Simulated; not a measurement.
# BN with one N vacancy: an atom moving towards a vacancy

How does the energy of BN with one N vacancy (15 atoms in the cell, cell charge +3) change over two coordinates at once? A grid of runs gives the map.

Program: an electronic-structure code. Level of theory: DFT PBE, scalar-relativistic, plane waves, PAW. These are calculated values, not measurements.

18 further runs of the same task are left out: 18 set aside as unsound or not needed.

## 1. The structure to begin with

It takes space group P6_3mc (No. 186, hexagonal). Conventional cell: a = 2.554 Å, b = 2.554 Å, c = 4.227 Å, α = 90.00°, β = 90.00°, γ = 120.00°. Around B (site symmetry 3m) lie 4 N at 1.57 to 1.58 Å. N (site symmetry 3m) is surrounded by 4 B at 1.57 to 1.58 Å.

Structure file:

```xyz
4
Lattice="2.5539 0.0000 0.0000 -1.2770 2.2118 0.0000 0.0000 0.0000 4.2269" Properties=species:S:1:pos:R:3 pbc="T T T"
B     1.2770    0.7373    4.2257
B     0.0000    1.4745    2.1123
N     1.2770    0.7373    2.6430
N     0.0000    1.4745    0.5295
```

Source of the structure: the Materials Project (structure only).

## 2. Probe: one point at the start

input.yaml

```yaml
crystal:
  lattice:
    - [2.5539396017, 0.0, 0.0]
    - [-1.2769698009, 2.2117765748, 0.0]
    - [0.0, 0.0, 4.226855]
  atoms:
    - { symbol: B, position: [0.66666667, 0.33333333, 0.999724] }
    - { symbol: B, position: [0.33333333, 0.66666667, 0.499724] }
    - { symbol: "N", position: [0.66666667, 0.33333333, 0.625276] }
    - { symbol: "N", position: [0.33333333, 0.66666667, 0.125276] }
basis:
  ecutwfc: 420
kpoints:
  mp_grid: { grid: [9, 9, 4] }
hamiltonian:
  xc: pbe
  pseudopotentials: { kind: paw, paw: { folder: soft_1 } }
scf:
  occupations: { method: gaussian, width: 0.1 }
output:
  forces: true
  stress: true
  eigenvalues: true
```

Run with:

```console
dft run input.yaml --threads 4 --pin off --max-ram 8192MiB --backend cpu --events-out ev --progress --plain --runs-dir out
```

Log (excerpt; [...] marks lines left out):

```text
Warning: RAYON_NUM_THREADS=4 ignored (pool sized by the plan → 4); use --threads N
[...]
Pseudopotentials: kind: paw
Pseudopotential: B, paw, valence charge 3, recommended cutoff 420 eV (normal), <dir>
Pseudopotential: N, paw, valence charge 5, recommended cutoff 420 eV (normal), <dir>
Functional definition: PBE
[...]
Crystal: 4 atoms, lattice volume = 23.876 Å³
Basis set: ecut = 420 eV, 465 PW (Γ), exchange–correlation on 36×36×60 points (8 copies of the dense FFT grid, shifted against one another)
Bands: 12, of which v1, the nominal top of the filled ones, is band 8 counted from 1 (7 counted from 0)
Symmetry: 12 space group operations
Space group: P63mc (ITA 186), of the structure as read, at distance tolerance 2.9e-5 Å
[...]
SCF converged after 7 iterations
Free energy (F): -1084.491393 eV
[...]
E sigma→0 (E₀):  -1084.491393 eV
Fermi energy:    13.761954 eV
[...]
--- Forces (eV/Å), atoms counted from 1 ---
  atom   1  B     -0.00000000     0.00000000     0.01810989
  atom   2  B     -0.00000000    -0.00000000     0.01810989
  atom   3  N     -0.00000000    -0.00000000    -0.01810494
  atom   4  N      0.00000000     0.00000000    -0.01810494
[...]
--- Stress (GPa, compression-positive) ---
        0.007452      -0.000000       0.000000
        0.000000       0.007452       0.000000
        0.000000       0.000000      -0.705005
  P = ⅓ Tr σ = -0.2300 GPa (-2.300 kbar)
--- Band table (eV; the first three rows and the last of 36) ---
  k-point 0: bands = ["-9.1328", "-5.0303", "0.3346", "9.0588", "9.0588", "10.8834", "11.1578", "11.1578", "19.4990", "19.4990", "19.6882", "20.5623"]
[...]
```

Run time: 0.32 s. Hardware: 4 threads of Intel Xeon 6975P-C (Granite Rapids), shared host; peak memory 0.33 GiB.

The probe gives pressure -0.2 GPa, largest force 0.02 eV/Å, gap on this mesh 5.21 eV. The gap decides the next run's mesh: 12×12×6 points and a smearing of 0.02 eV.

## 3. The relaxation

Edit input.yaml of step 2 so:

```diff
@@ -13,3 +13,3 @@
 kpoints:
-  mp_grid: { grid: [9, 9, 4] }
+  mp_grid: { grid: [12, 12, 6] }
 hamiltonian:
@@ -18,3 +18,3 @@
 scf:
-  occupations: { method: gaussian, width: 0.1 }
+  occupations: { method: gaussian, width: 0.02 }
 output:
@@ -23 +23,10 @@
   eigenvalues: true
+  write_density: true
+  write_potential: true
+  elf: true
+  volumetric_format: npy
+relax:
+  adjacent_minimum: "off"
+  f_tol: 0.005
+  max_steps: 80
+  cell: { stress_tol: 0.05 }
```

Run with:

```console
dft run input.yaml --threads 4 --pin off --max-ram 8192MiB --backend cpu --events-out ev --progress --plain --runs-dir out
```

Log:

```text
Warning: RAYON_NUM_THREADS=4 ignored (pool sized by the plan → 4); use --threads N
Engine: dft, x86_64-unknown-linux-gnu
Pseudopotentials: kind: paw
Pseudopotential: B, paw, valence charge 3, recommended cutoff 420 eV (normal), <dir>
Pseudopotential: N, paw, valence charge 5, recommended cutoff 420 eV (normal), <dir>
Functional definition: PBE
  parameter kappa = 0.804
  parameter beta = 0.06672455060314922
  exchange = pbe_x(kappa = kappa, mu = beta*pi^2/3)
  correlation = pbe_c(beta = beta)
Crystal: 4 atoms, lattice volume = 23.876 Å³
Basis set: ecut = 420 eV, 465 PW (Γ), exchange–correlation on 36×36×60 points (8 copies of the dense FFT grid, shifted against one another)
Bands: 12, of which v1, the nominal top of the filled ones, is band 8 counted from 1 (7 counted from 0)
Symmetry: 12 space group operations
Space group: P63mc (ITA 186), of the structure as read, at distance tolerance 2.9e-5 Å
k-points: 76 of 864 (time reversal used)
Non-local potential: B, projectors of the file, l = 0: 2, l = 1: 2, l = 2: 1
Non-local potential: N, projectors of the file, l = 0: 2, l = 1: 2, l = 2: 1
PAW form: soft (Blöchl's): semilocal exchange-correlation on the pseudo side does not see the compensation charge
PAW one-centre angular grid: B, 110 points (default); XC on 64 Gauss nodes
PAW one-centre angular grid: N, 110 points (default); XC on 64 Gauss nodes
Initial density: superposition of atomic densities (chi_scale 0.1, normalization cell, long waves kept (reshape's long-wave potential 0.00 eV rms))
Initial wavefunctions: pseudopotential atomic-orbital guess
Functional: x = pbe(κ = 0.804, μ = 0.2195149727645171), c = pbe(β = 0.06672455060314922)
SCF iter   1: F=—  HF=-1085.781172 eV  |F-HF|=—  |Δ(HF+E_count)|=         —  Δρ=1.44e-1  dr2=4.02e0  ethr=3.10e-3  ⟨swp⟩=4.7  Hψ=4738  notcnv=0
preconditioner: auto → none  [insulator: Δε(μ)=6.654 eV  Ē_g=18.020 eV  σ=0.020 eV  W_gap=1.00  n_scr=2 (ndim 8)  ℏωp=30.4 eV  f_vac=0.000  D(μ)=0.00/eV (n_scr^D=0)  ε∞_Penn≈3.8]
SCF iter   2: F=—  HF=-1084.602220 eV  |F-HF|=—  |Δ(HF+E_count)|=    1.18e0  Δρ=6.36e-2  dr2=5.27e-1  ethr=3.10e-3  ⟨swp⟩=2.3  Hψ=2464  notcnv=0
SCF iter   3: F=—  HF=-1084.497233 eV  |F-HF|=—  |Δ(HF+E_count)|=   1.05e-1  Δρ=2.31e-2  dr2=7.54e-2  ethr=3.10e-3  ⟨swp⟩=2.4  Hψ=1715  notcnv=0
SCF iter   4: F=—  HF=-1084.491124 eV  |F-HF|=—  |Δ(HF+E_count)|=   6.11e-3  Δρ=2.86e-3  dr2=7.55e-4  ethr=4.71e-4  ⟨swp⟩=3.0  Hψ=1824  notcnv=0
SCF iter   5: F=—  HF=-1084.491385 eV  |F-HF|=—  |Δ(HF+E_count)|=   2.60e-4  Δρ=3.62e-4  dr2=1.74e-5  ethr=4.72e-6  ⟨swp⟩=2.8  Hψ=1769  notcnv=0
SCF iter   6: F=—  HF=-1084.491359 eV  |F-HF|=—  |Δ(HF+E_count)|=   2.53e-5  Δρ=2.01e-5  dr2=2.42e-8  ethr=6.25e-10  ⟨swp⟩=7.3  Hψ=6709  notcnv=0
SCF iter   7: F=-1084.491359 eV  HF=-1084.491359 eV  |F-HF|=1.38e-9  |Δ(HF+E_count)|=   4.57e-8  Δρ=3.28e-6  dr2=2.07e-9  ethr=1.51e-10  ⟨swp⟩=4.9  Hψ=4766  notcnv=0
SCF 1 converged in 7 iterations: F = -1084.491359 eV  dr2 = 2.07e-9
relax step   1: F+E_penalty+E_count = -1084.49135945 eV  Δ(F+E_penalty+E_count) = +0.000e0 eV  max|allowed force component| = 1.749e-2 eV/Å  Δτ_max = 0.0000 Å  P = -0.232 GPa  Ω = 23.876 Å³  (7 SCF iters, dr2 threshold 1.00e-7 eV, accepted)
Crystal: 4 atoms, lattice volume = 23.868 Å³
Initial density: handed on by an earlier stage of this run
Initial wavefunctions: those handed on with the density
iter 1 solved again at ethr=2.88e-8 eV; its pass at ethr=3.10e-3 eV (dr2=4.61e-6 eV) is discarded
SCF iter   1: F=—  HF=-1084.491456 eV  |F-HF|=—  |Δ(HF+E_count)|=         —  Δρ=2.13e-4  dr2=5.40e-6  ethr=2.88e-8  ⟨swp⟩=2.1  Hψ=6345  notcnv=0
preconditioner: auto → none  [insulator: Δε(μ)=5.227 eV  Ē_g=17.527 eV  σ=0.020 eV  W_gap=1.00  n_scr=2 (ndim 8)  ℏωp=30.4 eV  f_vac=0.000  D(μ)=0.00/eV (n_scr^D=0)  ε∞_Penn≈4.0]
SCF iter   2: F=—  HF=-1084.491433 eV  |F-HF|=—  |Δ(HF+E_count)|=   2.29e-5  Δρ=9.07e-5  dr2=7.57e-7  ethr=2.88e-8  ⟨swp⟩=2.3  Hψ=1460  notcnv=0
SCF iter   3: F=-1084.491433 eV  HF=-1084.491433 eV  |F-HF|=5.44e-8  |Δ(HF+E_count)|=   6.33e-8  Δρ=3.18e-5  dr2=1.20e-7  ethr=2.50e-9  ⟨swp⟩=8.9  Hψ=6656  notcnv=0
SCF 2 converged in 3 iterations: F = -1084.491433 eV  dr2 = 1.20e-7
relax step   2: F+E_penalty+E_count = -1084.49143329 eV  Δ(F+E_penalty+E_count) = -7.383e-5 eV  max|allowed force component| = 3.659e-3 eV/Å  Δτ_max = 0.0005 Å  P = -0.094 GPa  Ω = 23.868 Å³  energy of the carried Pulay correction = +3.050e-5 eV  (3 SCF iters, dr2 threshold 4.00e-7 eV, accepted)
Crystal: 4 atoms, lattice volume = 23.866 Å³
iter 1 solved again at ethr=2.25e-9 eV; its pass at ethr=3.10e-3 eV (dr2=3.60e-7 eV) is discarded
SCF iter   1: F=—  HF=-1084.491470 eV  |F-HF|=—  |Δ(HF+E_count)|=         —  Δρ=4.68e-5  dr2=3.96e-7  ethr=2.25e-9  ⟨swp⟩=2.1  Hψ=6341  notcnv=0
preconditioner: auto → none  [insulator: Δε(μ)=5.222 eV  Ē_g=17.528 eV  σ=0.020 eV  W_gap=1.00  n_scr=2 (ndim 8)  ℏωp=30.4 eV  f_vac=0.000  D(μ)=0.00/eV (n_scr^D=0)  ε∞_Penn≈4.0]
SCF iter   2: F=-1084.491448 eV  HF=-1084.491448 eV  |F-HF|=2.39e-8  |Δ(HF+E_count)|=   2.15e-5  Δρ=1.86e-5  dr2=5.14e-8  ethr=6.18e-10  ⟨swp⟩=5.8  Hψ=5318  notcnv=0
SCF 3 converged in 2 iterations: F = -1084.491448 eV  dr2 = 5.14e-8
relax step   3: F+E_penalty+E_count = -1084.49144833 eV  Δ(F+E_penalty+E_count) = -1.505e-5 eV  max|allowed force component| = 1.106e-3 eV/Å  Δτ_max = 0.0001 Å  P = -0.061 GPa  Ω = 23.866 Å³  energy of the carried Pulay correction = +3.880e-5 eV  (2 SCF iters, dr2 threshold 9.88e-8 eV, accepted)
Crystal: 4 atoms, lattice volume = 23.863 Å³
iter 1 solved again at ethr=3.46e-9 eV; its pass at ethr=3.10e-3 eV (dr2=5.54e-7 eV) is discarded
SCF iter   1: F=—  HF=-1084.491482 eV  |F-HF|=—  |Δ(HF+E_count)|=         —  Δρ=6.03e-5  dr2=5.97e-7  ethr=3.46e-9  ⟨swp⟩=2.3  Hψ=6311  notcnv=0
preconditioner: auto → none  [insulator: Δε(μ)=5.224 eV  Ē_g=17.529 eV  σ=0.020 eV  W_gap=1.00  n_scr=2 (ndim 8)  ℏωp=30.4 eV  f_vac=0.000  D(μ)=0.00/eV (n_scr^D=0)  ε∞_Penn≈4.0]
SCF iter   2: F=—  HF=-1084.491460 eV  |F-HF|=—  |Δ(HF+E_count)|=   2.16e-5  Δρ=2.50e-5  dr2=8.99e-8  ethr=3.46e-9  ⟨swp⟩=2.0  Hψ=1517  notcnv=0
SCF iter   3: F=-1084.491460 eV  HF=-1084.491460 eV  |F-HF|=7.62e-9  |Δ(HF+E_count)|=   1.51e-8  Δρ=7.60e-6  dr2=1.09e-8  ethr=9.30e-11  ⟨swp⟩=7.0  Hψ=4581  notcnv=0
SCF 4 converged in 3 iterations: F = -1084.491460 eV  dr2 = 1.09e-8
relax step   4: F+E_penalty+E_count = -1084.49146005 eV  Δ(F+E_penalty+E_count) = -1.171e-5 eV  max|allowed force component| = 2.505e-3 eV/Å  Δτ_max = 0.0001 Å  P = -0.014 GPa  Ω = 23.863 Å³  energy of the carried Pulay correction = +5.000e-5 eV  (3 SCF iters, dr2 threshold 1.49e-8 eV, accepted)
Initial wavefunctions: pseudopotential atomic-orbital guess (no wavefunctions were taken with the density)
iter 1 solved again at ethr=3.00e-8 eV; its pass at ethr=3.10e-3 eV (dr2=4.80e-6 eV) is discarded
SCF iter   1: F=—  HF=-1084.491425 eV  |F-HF|=—  |Δ(HF+E_count)|=         —  Δρ=9.81e-6  dr2=1.33e-8  ethr=3.00e-8  ⟨swp⟩=3.0  Hψ=7783  notcnv=0
SCF iter   2: F=—  HF=-1084.491405 eV  |F-HF|=—  |Δ(HF+E_count)|=   2.08e-5  Δρ=4.39e-6  dr2=1.75e-9  ethr=8.33e-11  ⟨swp⟩=2.0  Hψ=1520  notcnv=0
SCF iter   3: F=—  HF=-1084.491405 eV  |F-HF|=—  |Δ(HF+E_count)|=  9.32e-11  Δρ=2.16e-6  dr2=1.84e-10  ethr=1.10e-11  ⟨swp⟩=2.2  Hψ=1444  notcnv=0
SCF iter   4: F=-1084.491405 eV  HF=-1084.491405 eV  |F-HF|=2.27e-12  |Δ(HF+E_count)|=  4.69e-10  Δρ=2.58e-7  dr2=8.35e-12  ethr=1.00e-12  ⟨swp⟩=5.2  Hψ=3673  notcnv=0
SCF 5 converged in 4 iterations: F = -1084.491405 eV  dr2 = 8.35e-12
relax step   5: F+E_penalty+E_count = -1084.49140460 eV  Δ(F+E_penalty+E_count) = +5.545e-5 eV  max|allowed force component| = 2.530e-3 eV/Å  Δτ_max = 0.0000 Å  P = -0.017 GPa  Ω = 23.863 Å³  stress off target by 3.40e-2 GPa  SCF on the basis re-selected at this cell (its energy is not comparable with the rows above)  (4 SCF iters)
basis re-selected at this cell: Δ(F+E_penalty+E_count) = +5.545e-5 eV, ΔP = -0.004 GPa vs the last step (what re-selecting the basis moved, of the pressure what is left beyond the Pulay correction that the steps carried, after the strain that the cell walked since its last selection, with what the two solves' SCF thresholds leave and, on support functions, any second-order correction that the steps lacked; it is no measure of the basis error at this ecutwfc). This SCF's stress stands 3.40e-2 GPa from its target on what of the cell is left free (relax.cell.stress_tol is 5.00e-2 GPa) and its largest allowed force component is 2.53e-3 eV/Å (relax.f_tol is 5.00e-3 eV/Å): within both
SCF converged after 4 iterations
Free energy (F): -1084.491405 eV
Harris-Foulkes:  -1084.491405 eV  (|F-HF|=2.27e-12)
Internal energy: -1084.491405 eV  (E = F + TS)
E sigma→0 (E₀):  -1084.491405 eV
Fermi energy:    13.773662 eV
--- Per-component energies (eV) ---
  E_band       = 50.968924
  E_kinetic    = 366.251038
  E_local      = -321.640775  (includes V_loc(G=0)·N_el)
  E_nonlocal   = 84.320044
  E_hartree    = 99.468824
  E_xc         = -186.212335
  E_vxc        = -230.262491  (∫ρ·V_xc dr)
  E_paw        = -413.226330  (= ΣΔE_a)
  E_vpaw       = -46.638316  (= ΣTr[D̂ρ^β])
  E_aug_tail   = 0.001805  (compensation charges beyond the density's cutoff)
  E_ewald      = -713.453675
  E_smearing   = -0.000000  (= −TS)
  E_closure    = 0.000000  (closes the sum)
  Σ components = -1084.491405   (vs F -1084.491405, Δ=0.00e0)
--- Forces (eV/Å), atoms counted from 1 ---
  atom   1  B     -0.00000000    -0.00000000    -0.00253052
  atom   2  B      0.00000000     0.00000000    -0.00253052
  atom   3  N     -0.00000000     0.00000000     0.00253023
  atom   4  N      0.00000000    -0.00000000     0.00253023
  max |Σ_I F_I| component: 5.72e-7 eV/Å
--- Stress (GPa, compression-positive) ---
       -0.008937       0.000000       0.000000
        0.000000      -0.008937       0.000000
        0.000000       0.000000      -0.034026
  P = ⅓ Tr σ = -0.0173 GPa (-0.173 kbar)
--- Band table (eV; the first three rows and the last of 76) ---
  k-point 0: bands = ["-9.1303", "-5.0187", "0.3421", "9.0586", "9.0586", "10.9029", "11.1617", "11.1617", "19.5051", "19.5051", "19.7147", "20.5624"]
  k-point 1: bands = ["-8.9652", "-5.5760", "1.1913", "9.1748", "9.1748", "10.0119", "10.9870", "10.9870", "19.7031", "19.7031", "20.0839", "20.5621"]
  k-point 2: bands = ["-8.4757", "-6.6557", "3.1252", "7.9421", "9.5066", "9.5066", "10.5422", "10.5422", "20.2526", "20.2526", "20.4797", "20.5645"]
  k-point 75: bands = ["-3.7377", "-3.7377", "2.3922", "2.3922", "3.5155", "3.5155", "8.1620", "8.1620", "20.4164", "20.4164", "21.3242", "21.3242"]
--- Relaxed structure (4 steps of the walk, 4 accepted, 1 SCFs on fresh bases) ---
  F+E_penalty+E_count = -1084.49140460 eV   max|allowed force component| = 2.530e-3 eV/Å   (the final SCF, on the basis selected at the relaxed cell)
  cell:  # Å, volume = 23.8633 Å³
    - [2.5540911708483356, 2.8869223052745498e-11, -1.7793312224932552e-36]
    - [-1.2770455854491694, 2.211907837521765, 7.053449773246645e-36]
    - [-2.9448523644768848e-36, 1.1779409457907539e-35, 4.2240394007021775]
  atoms:
    - { symbol: B, position: [0.6666666666666666, 0.33333333333333326, 0.9998279353412876] }
    - { symbol: B, position: [0.3333333333333333, 0.6666666666666666, 0.49982793534128767] }
    - { symbol: N, position: [0.6666666666666666, 0.33333333333333326, 0.625172064658712] }
    - { symbol: N, position: [0.3333333333333333, 0.6666666666666666, 0.12517206465871208] }
```

It took 2.7 s on 4 threads of Intel Xeon 6975P-C (Granite Rapids), shared host; peak memory 0.38 GiB.

Relaxation path:

```
step  energy from step 1 (eV/cell)  largest force component (eV/Å)  pressure (GPa)  volume (Å³)
   1                        0.0000                          0.0175           -0.23        23.88
   2                       -0.0001                          0.0037           -0.09        23.87
   3                       -0.0001                          0.0011           -0.06        23.87
   4                       -0.0001                          0.0025           -0.01        23.86
   5                        0.0000                          0.0025           -0.02        23.86
```

Step 1 is the start. Step 5 repeats the geometry before it on a plane-wave basis chosen anew for that cell, so its energy need not be comparable with the rows above.

|  | before | after | change |
| --- | --- | --- | --- |
| a (Å) | 2.554 | 2.554 | 0.0 % |
| b (Å) | 2.554 | 2.554 | 0.0 % |
| c (Å) | 4.227 | 4.224 | -0.1 % |
| volume (Å³/atom) | 5.97 | 5.97 | -0.1 % |
| shortest distance (Å) | 1.567 | 1.567 | 0.0 % |
| space group (0.01 Å) | P6_3mc | P6_3mc | same |

Forces and stress were held to the start's 12 operations: a distortion of lower symmetry was not tested.

Density in a lattice plane of the grid's cell (edges 2.55 and 4.22 Å, at 0.333 of the third edge), which holds B and N.

Ten even steps from ' ' (0.14 e/Å³) to '@' (3.51 e/Å³):
```
          ..................
              ....::::....  
              ..::::::::..  
            ..::------::..  
            ::--++****==::..
..        ..--++%%@@@@##==::
..      ..::==##@@@@@@@@**--
::..    ..::==##@@@@@@@@**--
..........::--**%%%%%%##++--
....    ....::--==++++==--::
            ......::::......
                            
                            
                            
    ....                    
............                
..::::::::........    ......
::::::::::::................
....::::::::::..............
..................    ......
```
Columns run along the first of these edges and rows up along the second, over one cell in 14 and 20 even steps from the bottom left corner. Atoms in the plane (fractional): B at (0.67, 1.00), N at (0.67, 0.63).

ELF in the same plane.

Ten even steps from '0' (0.02) to '9' (0.91):
```
54444442100124
22112334444443
10001247899864
20001368999975
41012578899886
63124677655687
74235786311478
85346887411589
86346898645789
75335788877888
53224567766766
22222233333332
12332111000011
23443210000001
45554321100112
66666543222235
77777765322356
88778875311368
88778874100268
77667753000146
```
Columns run along the first of these edges and rows up along the second, over one cell in 14 and 20 even steps from the bottom left corner. Atoms in the plane (fractional): B at (0.67, 1.00), N at (0.67, 0.63).

Both are smooth fields of the valence electrons: close to the nuclei they are not physical.

Outside the cores ELF peaks at 0.92 on the B–N line, 0.8 Å from B.

[end of part 1 of 4]
